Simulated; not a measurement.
**Rb3TlBr6: where the electrons are**

For Rb3TlBr6 at its listed geometry, this session asks how the density differs from that of free atoms, which states sit where, where a hole goes, where an added electron goes and how the density follows a moved atom.

Computed with an electronic-structure code (DFT LDA, scalar-relativistic, plane waves, PAW, unless a step's input says otherwise).

## (1) The starting structure

The structure is cubic, space group Fm-3m (No. 225). The conventional cell has a = 11.871 Å, b = 11.871 Å, c = 11.871 Å, α = 90.00°, β = 90.00°, γ = 90.00°. Around Rb (site symmetry -43m) lie 12 Br at 4.20 Å. Rb (site symmetry m-3m) is surrounded by 6 Br at 3.19 Å. Tl (site symmetry m-3m) has 6 Br at 2.74 Å as nearest neighbours. Br (site symmetry 4mm) is surrounded by 1 Tl at 2.74 Å and 1 Rb at 3.19 Å.

Structure file:

```cif
data_structure
_symmetry_space_group_name_H-M 'Fm-3m'
_symmetry_Int_Tables_number 225
_cell_length_a 11.8715
_cell_length_b 11.8715
_cell_length_c 11.8715
_cell_angle_alpha 90.000
_cell_angle_beta 90.000
_cell_angle_gamma 90.000
_cell_volume 1673.08
loop_
_atom_site_label
_atom_site_type_symbol
_atom_site_symmetry_multiplicity
_atom_site_Wyckoff_symbol
_atom_site_fract_x
_atom_site_fract_y
_atom_site_fract_z
_atom_site_occupancy
Rb1 Rb 8 c 0.25000 0.25000 0.75000 1
Rb2 Rb 4 b 0.50000 0.00000 0.00000 1
Tl1 Tl 4 a 0.00000 0.00000 0.00000 1
Br1 Br 24 e 0.23122 0.00000 0.00000 1
```

The structure comes from the Materials Project (structure only).

## (2) Ground state at the listed geometry

input.yaml reads:

```yaml
crystal:
  lattice:
    - [0.0, 5.93574597, 5.93574597]
    - [5.93574597, 0.0, 5.93574597]
    - [5.93574597, 5.93574597, 0.0]
  atoms:
    - { symbol: Rb, position: [0.75, 0.75, 0.75] }
    - { symbol: Rb, position: [0.25, 0.25, 0.25] }
    - { symbol: Rb, position: [0.5, 0.5, 0.5] }
    - { symbol: Tl, position: [0.0, 0.0, 0.0] }
    - { symbol: Br, position: [0.76877919, 0.23122081, 0.23122081] }
    - { symbol: Br, position: [0.23122081, 0.23122081, 0.76877919] }
    - { symbol: Br, position: [0.23122081, 0.76877919, 0.76877919] }
    - { symbol: Br, position: [0.23122081, 0.76877919, 0.23122081] }
    - { symbol: Br, position: [0.76877919, 0.23122081, 0.76877919] }
    - { symbol: Br, position: [0.76877919, 0.76877919, 0.23122081] }
basis:
  ecutwfc: 420
  fft_grid_basis: typed
kpoints:
  mp_grid: { grid: [4, 4, 4] }
hamiltonian:
  xc: lda
  pseudopotentials: { kind: paw }
scf:
  occupations: { method: gaussian, width: 0.05 }
output:
  forces: true
  stress: true
  eigenvalues: true
  bader: true
  write_density: true
  volumetric_format: npy
  elf: true
```

Command:

```bash
$ dft run input.yaml --threads 2 --pin off --max-ram 4096MiB --backend cpu --events-out ev --progress --plain --runs-dir out
```

What it wrote (excerpt; [...] marks lines left out):

```text
Warning: RAYON_NUM_THREADS=2 ignored (pool sized by the plan → 2); use --threads N
[...]
Pseudopotentials: kind: paw
Pseudopotential: Rb, paw, valence charge 9, recommended cutoff 420 eV (normal), Rb.paw
Pseudopotential: Tl, paw, valence charge 13, recommended cutoff 420 eV (normal), Tl.paw
Pseudopotential: Br, paw, valence charge 7, recommended cutoff 420 eV (normal), Br.paw
Functional definition: SPW92
[...]
Crystal: 10 atoms, lattice volume = 418.269 Å³
Basis set: ecut = 420 eV, 8099 PW (Γ)
Bands: 51, of which v1, the nominal top of the filled ones, is band 41 counted from 1 (40 counted from 0)
Symmetry: 48 space group operations
Space group: Fm-3m (ITA 225), of the structure as read, at distance tolerance 7.5e-5 Å
k-points: 8 of 64
[...]
SCF iter   1: F=—  HF=-36833.420417 eV  |F-HF|=—  |Δ(HF+E_count)|=         —  Δρ=3.87e-3  dr2=3.76e-2  ethr=1.77e-3  ⟨swp⟩=8.9  Hψ=2040  notcnv=0  defer=10
[...]
SCF iter   7: F=-36833.414339 eV  HF=-36833.414339 eV  |F-HF|=8.43e-9  |Δ(HF+E_count)|=   1.16e-8  Δρ=1.87e-6  dr2=3.87e-8  ethr=1.22e-10  ⟨swp⟩=17.6  Hψ=2339  notcnv=0
[...]
SCF converged after 7 iterations
Free energy (F): -36833.414339 eV
[...]
E sigma→0 (E₀):  -36833.414339 eV
Fermi energy:    1.602573 eV
[...]
--- Forces (eV/Å), atoms counted from 1 ---
  atom   1  Rb    -0.00000000     0.00000000    -0.00000000
  atom   2  Rb    -0.00000000     0.00000000     0.00000000
  atom   3  Rb     0.00000000     0.00000000     0.00000000
  atom   4  Tl    -0.00000000     0.00000000     0.00000000
  atom   5  Br    -0.10992454     0.00000000     0.00000000
  atom   6  Br     0.00000000    -0.00000000    -0.10992454
  atom   7  Br     0.10992454    -0.00000000     0.00000000
  atom   8  Br    -0.00000000    -0.10992454    -0.00000000
[...]
--- Stress (GPa, compression-positive) ---
       -1.485835       0.000000      -0.000000
        0.000000      -1.485835       0.000000
        0.000000       0.000000      -1.485835
  P = ⅓ Tr σ = -1.4858 GPa (-14.858 kbar)
--- Band table (eV; the first three rows and the last of 8) ---
[...]
--- Bader charges: 10 sites ---
  site symbol  charge [e]  shift [e]
     0     Rb      0.8966     0.0000
     1     Rb      0.8966     0.0000
     2     Rb      0.7841     0.0000
     3     Tl      1.0086     0.0004
     4     Br     -0.5976     0.0001
     5     Br     -0.5976     0.0001
     6     Br     -0.5976     0.0001
     7     Br     -0.5976     0.0001
     8     Br     -0.5976     0.0001
     9     Br     -0.5976     0.0001
  estimated error of the sums over rays = 4.7e-4 e
```

Run time: 53 s. Hardware: 2 threads of Arm Neoverse N1, shared host; peak memory 0.65 GiB.

## (3) Density, ELF and deformation density


Density in a lattice plane of the grid's cell (edges 11.87 and 11.87 Å, at 0.000 of the third edge), which holds Rb and Tl and Br.

Ten even steps from ' ' (0.00 e/Å³) to '@' (9.35 e/Å³):
```
--..      ....        ..::..        ....      ..
                                                
                                                
  ..                                          ..
  ..                  ..  ..                  ..
                      ..  ..                    
                                                
                                                
::..        ....      ..--..      ....        ..
  ::      ..    ..    ==@@==    ..    ..      ::
::..        ....      ..--..      ....        ..
                                                
                                                
                      ..  ..                    
  ..                  ..  ..                  ..
  ..                                          ..
                                                
                                                
--..      ....        ..::..        ....      ..
@@==    ..    ..      ::  ::      ..    ..    ==
```
Columns run along the first of these edges and rows up along the second, over one cell in 24 and 20 even steps from the bottom left corner. Atoms in the plane (fractional): Rb at (0.00, 0.50), Rb at (0.50, 0.00), Tl at (0.00, 0.00), Tl at (0.50, 0.50), Br at (0.23, 0.00), Br at (0.73, 0.50), Br at (0.00, 0.23), Br at (0.50, 0.73), Br at (0.27, 0.50), Br at (0.77, 0.00), Br at (0.00, 0.77), Br at (0.50, 0.27).

ELF in the same plane.

Values, 12 rows by 12 columns:
```
0.31 0.16 0.70 0.88 0.45 0.25 0.79 0.25 0.45 0.88 0.70 0.16
0.83 0.70 0.03 0.20 0.02 0.45 0.66 0.45 0.02 0.20 0.03 0.70
0.03 0.88 0.20 0.00 0.20 0.88 0.03 0.88 0.20 0.00 0.20 0.88
0.66 0.45 0.02 0.20 0.03 0.70 0.83 0.70 0.03 0.20 0.02 0.45
0.79 0.25 0.45 0.88 0.70 0.16 0.31 0.16 0.70 0.88 0.45 0.25
0.00 0.79 0.66 0.03 0.83 0.31 0.02 0.31 0.83 0.03 0.66 0.79
0.79 0.25 0.45 0.88 0.70 0.16 0.31 0.16 0.70 0.88 0.45 0.25
0.66 0.45 0.02 0.20 0.03 0.70 0.83 0.70 0.03 0.20 0.02 0.45
0.03 0.88 0.20 0.00 0.20 0.88 0.03 0.88 0.20 0.00 0.20 0.88
0.83 0.70 0.03 0.20 0.02 0.45 0.66 0.45 0.02 0.20 0.03 0.70
0.31 0.16 0.70 0.88 0.45 0.25 0.79 0.25 0.45 0.88 0.70 0.16
0.02 0.31 0.83 0.03 0.66 0.79 0.00 0.79 0.66 0.03 0.83 0.31
```
Columns run along the first of these edges and rows up along the second, over one cell in 12 and 12 even steps from the bottom left corner. Atoms in the plane (fractional): Rb at (0.00, 0.50), Rb at (0.50, 0.00), Tl at (0.00, 0.00), Tl at (0.50, 0.50), Br at (0.23, 0.00), Br at (0.73, 0.50), Br at (0.00, 0.23), Br at (0.50, 0.73), Br at (0.27, 0.50), Br at (0.77, 0.00), Br at (0.00, 0.77), Br at (0.50, 0.27).

Both are smooth fields of the valence electrons: close to the nuclei they are not physical.

Maxima of ELF outside the ion cores: 0.90 in the shell around Br, 0.9 Å from Br.

The reference for the deformation density is the superposition of neutral spherical atoms (taken from a run stopped after its first cycle, not shown).

Deformation density: the crystal less neutral atoms. These are valence pseudo-densities (PAW): inside the atomic spheres they are not the true ones.

Deformation density in a lattice plane of the grid's cell (edges 8.39 and 8.39 Å, at 0.231 of the third edge), which holds Br.

Values in 10⁻³ e/Å³, 12 rows by 12 columns:
```
 -1.53  11.98  14.14  17.46   2.23  -4.88  -0.60  14.45  17.48  10.11   4.89 -15.33
 -1.85  17.03  -9.15  44.93  16.54   0.09  -1.87  12.47  39.47   3.07   9.64   4.89
 -0.70   8.99   2.71 -16.17   9.66   6.31  -3.49   3.03   9.22 -18.05   3.07  10.11
  2.04   0.03  13.69  38.29  13.36   7.53  -3.41  -4.94   5.22   9.22  39.47  17.48
  2.60  -4.05   0.36  12.41  14.08   5.13  -3.53  -7.69  -4.94   3.03  12.47  14.45
 -3.02  -6.96  -7.41  -3.98  -0.81  -1.45  -3.36  -3.53  -3.41  -3.49  -1.87  -0.60
 -7.66  -6.89  -5.80  -6.28  -7.87  -5.71  -1.45   5.13   7.53   6.31   0.09  -4.88
 -7.02  -5.92  -5.74  -0.79  -5.88  -7.87  -0.81  14.08  13.36   9.66  16.54   2.23
 -1.45  -7.11  -6.81  -5.66  -0.79  -6.28  -3.98  12.41  38.29 -16.17  44.93  17.46
  3.02  -6.36  -6.54  -6.81  -5.74  -5.80  -7.41   0.36  13.69   2.71  -9.15  14.14
  1.37  -3.43  -6.36  -7.11  -5.92  -6.89  -6.96  -4.05   0.03   8.99  17.03  11.98
 -1.42   1.37   3.02  -1.45  -7.02  -7.66  -3.02   2.60   2.04  -0.70  -1.85  -1.53
```
Columns run along the first of these edges and rows up along the second, over one cell in 12 and 12 even steps from the bottom left corner. Atoms in the plane (fractional): Br at (0.77, 0.23), Br at (0.23, 0.77), Br at (0.77, 0.77).

*Describe the bonding charge.*

Br–Tl (2.74 Å): Δρ is +0.04 e/Å³ at the midpoint.
Br–Rb (3.19 Å): Δρ is +0.006 e/Å³ at the midpoint, so little bond charge builds up halfway.
Outside the cores the largest gain is 0.05 e/Å³, 1.2 Å from a Br nucleus, and the largest loss 0.07 e/Å³, at the edge of the Tl core regions.
The rearranged charge, half the integral of |Δρ|, is about 0.17 e an atom.
Bader charges: Rb +0.78 to +0.90, Tl +1.01 and Br −0.60 e.

*Metal or insulator at this level?*

It is gapped, with a Kohn–Sham gap of 1.4 eV on the k-point mesh.

## (4) Densities by energy window

The windows are set from the levels of the base run, in eV from its Fermi level.

Changes to input.yaml since step 2:

```diff
@@ -26,9 +26,27 @@
   occupations: { method: gaussian, width: 0.05 }
+  n_extra_bands: 10
 output:
   forces: true
-  stress: true
+  stress: false
   eigenvalues: true
-  bader: true
-  write_density: true
+  bader: false
+  write_density: false
   volumetric_format: npy
-  elf: true
+  band_densities:
+    - { e_range: [-1.33, -0.72] }
+    - { e_range: [0.71, 1.32] }
+    - { e_range: [0.69, 1.53] }
+    - { e_range: [-2.21, -0.7] }
+    - { e_range: [-3.15, -2.66] }
+    - { e_range: [-6.16, -5.91] }
+  dos:
+    e_range: [-30, 8]
+    de: 0.02
+    method: { smearing: { sigma: 0.03, scheme: gaussian } }
+    projected: { site_lists: { Br: [Br], Rb: [Rb], Tl: [Tl] } }
+checkpoint:
+  read: start.run
+  write: ck
+  compress: false
+  write_wavefunctions: false
+  write_every: 100000
```

Command:

```bash
$ dft run input.yaml --threads 2 --pin off --max-ram 4096MiB --backend cpu --events-out ev --progress --plain --runs-dir out
```

What it wrote:

```text
Warning: RAYON_NUM_THREADS=2 ignored (pool sized by the plan → 2); use --threads N
scf.n_extra_bands = 10 over 41 filled bands (N_el = 82.0): the run solves 51 bands
Engine: dft, aarch64-unknown-linux-gnu
[... 5 set-up lines as earlier in the session ...]
  exchange = slater_x
  correlation = pw_c
Crystal: 10 atoms, lattice volume = 418.269 Å³
Basis set: ecut = 420 eV, 8099 PW (Γ)
Bands: 51, of which v1, the nominal top of the filled ones, is band 41 counted from 1 (40 counted from 0)
[... 2 set-up lines as earlier in the session ...]
k-points: 8 of 64
Non-local potential: Rb, projectors of the file, l = 0: 3, l = 1: 2, l = 2: 2
Non-local potential: Tl, projectors of the file, l = 0: 2, l = 1: 2, l = 2: 2, l = 3: 1
Non-local potential: Br, projectors of the file, l = 0: 2, l = 1: 2, l = 2: 2
PAW form: soft (Blöchl's): semilocal exchange-correlation on the pseudo side does not see the compensation charge
PAW frozen core: Rb, regenerated for the run's functional, and the local potential with it (the file was generated under x = pbe(κ = 0.804, μ = 0.2195149727645171), c = pbe(β = 0.06672455060314922))
PAW frozen core: Tl, regenerated for the run's functional, and the local potential with it (the file was generated under x = pbe(κ = 0.804, μ = 0.2195149727645171), c = pbe(β = 0.06672455060314922))
PAW frozen core: Br, regenerated for the run's functional, and the local potential with it (the file was generated under x = pbe(κ = 0.804, μ = 0.2195149727645171), c = pbe(β = 0.06672455060314922))
PAW one-centre angular grid: Rb, 110 points (default); XC on 64 Gauss nodes
PAW one-centre angular grid: Tl, 590 points (default); XC on 64 Gauss nodes
PAW one-centre angular grid: Br, 110 points (default); XC on 64 Gauss nodes
Initial density: read from a saved state, or passed on in memory by an earlier SCF of this step, an earlier step, the calling program or the single point that the run made first
Stability of the state it starts from, as read at its close in the unpolarized treatment: not read negative (Ritz values of 1 − χ₀K, real part plus size of imaginary part, from 1.0 to 1.2, by its mixing steps under the symmetry group of the SCF that read it)
Initial wavefunctions: pseudopotential atomic-orbital guess
Functional: x = slater, c = lda
iter 1 solved again at ethr=2.83e-7 eV; its pass at ethr=3.10e-3 eV (dr2=2.32e-4 eV) is discarded
SCF iter   1: F=—  HF=-36833.414040 eV  |F-HF|=—  |Δ(HF+E_count)|=         —  Δρ=2.05e-6  dr2=3.86e-8  ethr=2.83e-7  ⟨swp⟩=5.8  Hψ=3481  notcnv=0  defer=1
eigensolver tolerance schedule: the retry pair's looser diagonalisation over-reported the residual by 5999.53 of it (diagonalisation noise at 1.21 of the residual, at the tolerance the schedule requests for it); recorded, not acted on — ethr = c·dr2/N_el stays at c = 1.0e-1
preconditioner: auto → Resta (q_TF=auto, 2.079 Å⁻¹)  ε∞=2.8  [insulator: Δε(μ)=1.448 eV  Ē_g=11.797 eV  σ=0.050 eV  W_gap=1.00  n_scr=58 (ndim 8)  ℏωp=15.8 eV  f_vac=0.085  D(μ)=0.00/eV (n_scr^D=0)  ε∞_Penn≈2.8]
SCF iter   2: F=—  HF=-36833.414339 eV  |F-HF|=—  |Δ(HF+E_count)|=   2.99e-4  Δρ=1.20e-6  dr2=1.81e-8  ethr=4.71e-11  ⟨swp⟩=14.8  Hψ=2446  notcnv=0
SCF iter   3: F=-36833.414339 eV  HF=-36833.414339 eV  |F-HF|=4.64e-9  |Δ(HF+E_count)|=  7.93e-10  Δρ=7.00e-7  dr2=6.38e-9  ethr=2.21e-11  ⟨swp⟩=2.0  Hψ=1280  notcnv=0
SCF 1 converged in 3 iterations: F = -36833.414339 eV  dr2 = 6.38e-9
SCF converged after 3 iterations
Free energy (F): -36833.414339 eV
Harris-Foulkes:  -36833.414339 eV  (|F-HF|=4.64e-9)
Internal energy: -36833.414339 eV  (E = F + TS)
E sigma→0 (E₀):  -36833.414339 eV
Fermi energy:    1.602519 eV
--- Per-component energies (eV) ---
  E_band       = -541.663075
  E_kinetic    = 1717.753715
  E_local      = -5079.929677  (includes V_loc(G=0)·N_el)
  E_nonlocal   = 1284.712666
  E_hartree    = 1595.401749
  E_xc         = -2177.966641
  E_vxc        = -1174.880513  (∫ρ·V_xc dr)
  E_paw        = -30411.363183  (= ΣΔE_a)
  E_vpaw       = -480.121506  (= ΣTr[D̂ρ^β])
  E_aug_tail   = 0.000028  (compensation charges beyond the density's cutoff)
  E_ewald      = -3763.934280
  E_core_change = 1.911285  (= ΣΔE_core)
  E_smearing   = -0.000000  (= −TS)
  E_closure    = 0.000000  (closes the sum)
  Σ components = -36833.414339   (vs F -36833.414339, Δ=0.00e0)
--- Forces (eV/Å), atoms counted from 1 ---
  atom   1  Rb     0.00000000     0.00000000    -0.00000000
  atom   2  Rb     0.00000000    -0.00000000     0.00000000
  atom   3  Rb     0.00000000    -0.00000000     0.00000000
  atom   4  Tl    -0.00000000     0.00000000     0.00000000
  atom   5  Br    -0.10991214     0.00000000     0.00000000
  atom   6  Br     0.00000000     0.00000000    -0.10991214
  atom   7  Br     0.10991214    -0.00000000     0.00000000
  atom   8  Br    -0.00000000    -0.10991214    -0.00000000
  atom   9  Br     0.00000000     0.10991214     0.00000000
  atom  10  Br    -0.00000000    -0.00000000     0.10991214
  max |Σ_I F_I| component: 9.92e-17 eV/Å
--- Band table (eV; the first three rows and the last of 8) ---
  k-point 0: bands = ["-24.6243", "-24.6239", "-23.7392", "-12.3512", "-12.0616", "-12.0616", "-12.0200", "-12.0200", "-12.0200", "-9.0205", "-9.0205", "-9.0205", "-8.9364", "-8.9364", "-8.6682", "-8.6682", "-8.6682", "-8.6622", "-8.6622", "-8.6622", "-7.9131", "-7.9131", "-7.9131", "-4.5235", "-1.2120", "-1.2120", "-1.2120", "-0.4701", "-0.4701", "-0.4701", "0.3641", "0.3641", "0.3641", "0.3796", "0.3796", "0.4775", "0.4775", "0.4775", "0.8774", "0.8774", "0.8774", "2.3256", "4.6993", "5.9977", "6.5957", "6.5957", "6.5957", "6.7569", "6.7569", "7.2070", "7.2070"]
  k-point 1: bands = ["-24.6242", "-24.6240", "-23.7392", "-12.3527", "-12.0871", "-12.0871", "-12.0189", "-11.9925", "-11.9925", "-9.0203", "-9.0203", "-9.0200", "-8.9604", "-8.9604", "-8.6663", "-8.6663", "-8.6641", "-8.6612", "-8.6612", "-8.6595", "-7.9325", "-7.8858", "-7.8858", "-4.4334", "-1.3648", "-1.2356", "-1.2356", "-0.4392", "-0.3878", "-0.3878", "0.1917", "0.2274", "0.2274", "0.3509", "0.3509", "0.4156", "0.5800", "0.5800", "0.7846", "0.7846", "0.8141", "2.7294", "5.0633", "6.1808", "6.4391", "6.8646", "6.8646", "6.9972", "6.9972", "7.4553", "7.4553"]
  k-point 2: bands = ["-24.6241", "-24.6241", "-23.7392", "-12.3542", "-12.1025", "-12.1025", "-12.0178", "-11.9752", "-11.9752", "-9.0202", "-9.0202", "-9.0194", "-8.9831", "-8.9831", "-8.6633", "-8.6633", "-8.6617", "-8.6617", "-8.6586", "-8.6583", "-7.9514", "-7.8593", "-7.8593", "-4.3371", "-1.5211", "-1.2595", "-1.2595", "-0.3636", "-0.2471", "-0.2471", "-0.0806", "0.0372", "0.0372", "0.4627", "0.4627", "0.4698", "0.4698", "0.4917", "0.7263", "0.7636", "0.7636", "3.1056", "5.7707", "5.8214", "6.4869", "7.1498", "7.1498", "7.3641", "7.3641", "7.8030", "7.8030"]
  k-point 7: bands = ["-24.6241", "-24.6241", "-23.7392", "-12.3309", "-12.0890", "-12.0866", "-12.0239", "-12.0239", "-11.9864", "-9.0197", "-9.0196", "-9.0196", "-8.9682", "-8.9466", "-8.6614", "-8.6614", "-8.6601", "-8.6591", "-8.6589", "-8.6587", "-7.9119", "-7.9119", "-7.8895", "-4.4004", "-1.3557", "-1.1205", "-1.1205", "-0.3896", "-0.3896", "-0.0599", "0.0589", "0.1665", "0.1665", "0.1799", "0.3014", "0.3014", "0.3216", "0.4187", "0.5558", "0.6971", "0.6971", "2.9533", "6.4262", "6.4262", "6.6183", "6.9766", "7.4717", "7.4717", "7.6637", "7.9853", "7.9853"]
--- Band densities, each state counted as filled ---
  window                                       electrons  max residual (eV)  cut levels
  e_range: [-1.33, -0.72]                      15.718750             2.3e-6           0
  e_range: [0.71, 1.32]                         0.562500             1.3e-4           0
  e_range: [0.69, 1.53]                         2.000000             1.3e-4           0
  e_range: [-2.21, -0.7]                       28.000000             2.3e-6           0
  e_range: [-3.15, -2.66]                       6.000000             8.6e-7           0
  e_range: [-6.16, -5.91]                       2.000000             2.3e-6           0
```

Wall time 11 s (2 threads of Arm Neoverse N1, shared host); peak memory 0.65 GiB.

| window (eV from the valence-band maximum) | what it holds | electrons a cell | main Löwdin character |
| --- | --- | --- | --- |
| −5.43 to −5.18 eV | a separate group of bands | 2.00 | Tl 6s (50 %) and Br 4p (40 %) |
| −2.42 to −1.93 eV | a separate group of bands | 6.00 | Br 4p (80 %) and Tl 6p (15 %) |
| −1.5 to 0.0 eV | the whole upper valence band | 28.00 | Br 4p (over 95 %) |
| −0.6 to 0.0 eV | the top of the valence band | 15.72 | Br 4p (over 95 %) |
| +1.4 to +2.3 eV | a separate group of bands | 2.00 | Br 4p (55 %) and Tl 6s (40 %) |
| +1.4 to +2.0 eV | the bottom of the conduction band | 0.56 | Br 4p (55 %) and Tl 6s (35 %) |

Density of the top of the valence band, scaled to one electron a cell, in a lattice plane of the grid's cell (edges 8.39 and 8.39 Å, at 0.231 of the third edge), which holds Br.

Values in 10⁻³ per Å³, 12 rows by 12 columns:
```
 0.79  5.59 10.80  5.52  1.08  0.20  0.66  3.88 10.31  7.46  1.50  0.07
 0.68  9.39 22.34 24.22  7.34  0.81  0.48  4.40 22.49 20.93 14.02  1.50
 0.47  4.32 22.60 -1.59 18.23  2.87  0.37  1.72 13.71  4.42 20.93  7.46
 1.18  0.70  7.34 21.53 16.71  4.23  0.54  0.36  2.89 13.71 22.49 10.31
 1.11  0.19  0.78  3.28  4.71  2.21  0.50  0.13  0.36  1.72  4.40  3.88
 0.42  0.13  0.10  0.35  0.64  0.54  0.35  0.50  0.54  0.37  0.48  0.66
 0.10  0.06  0.03  0.05  0.10  0.16  0.54  2.21  4.23  2.87  0.81  0.20
 0.14  0.03  0.09  0.11  0.03  0.10  0.64  4.71 16.71 18.23  7.34  1.08
 0.57  0.08  0.08  0.06  0.11  0.05  0.35  3.28 21.53 -1.59 24.22  5.52
 1.24  0.15  0.04  0.08  0.09  0.03  0.10  0.78  7.34 22.60 22.34 10.80
 1.01  0.21  0.15  0.08  0.03  0.06  0.13  0.19  0.70  4.32  9.39  5.59
 0.39  1.01  1.24  0.57  0.14  0.10  0.42  1.11  1.18  0.47  0.68  0.79
```
Columns run along the first of these edges and rows up along the second, over one cell in 12 and 12 even steps from the bottom left corner. Atoms in the plane (fractional): Br at (0.77, 0.23), Br at (0.23, 0.77), Br at (0.77, 0.77).

Löwdin projections on the PAW files' atomic orbitals give Br 4p (over 95 %). In space (atomic cells sized by Bader volumes) the density divides as Br over 95 %, Rb little and Tl little. 

(Continued in part 2 of 2.)
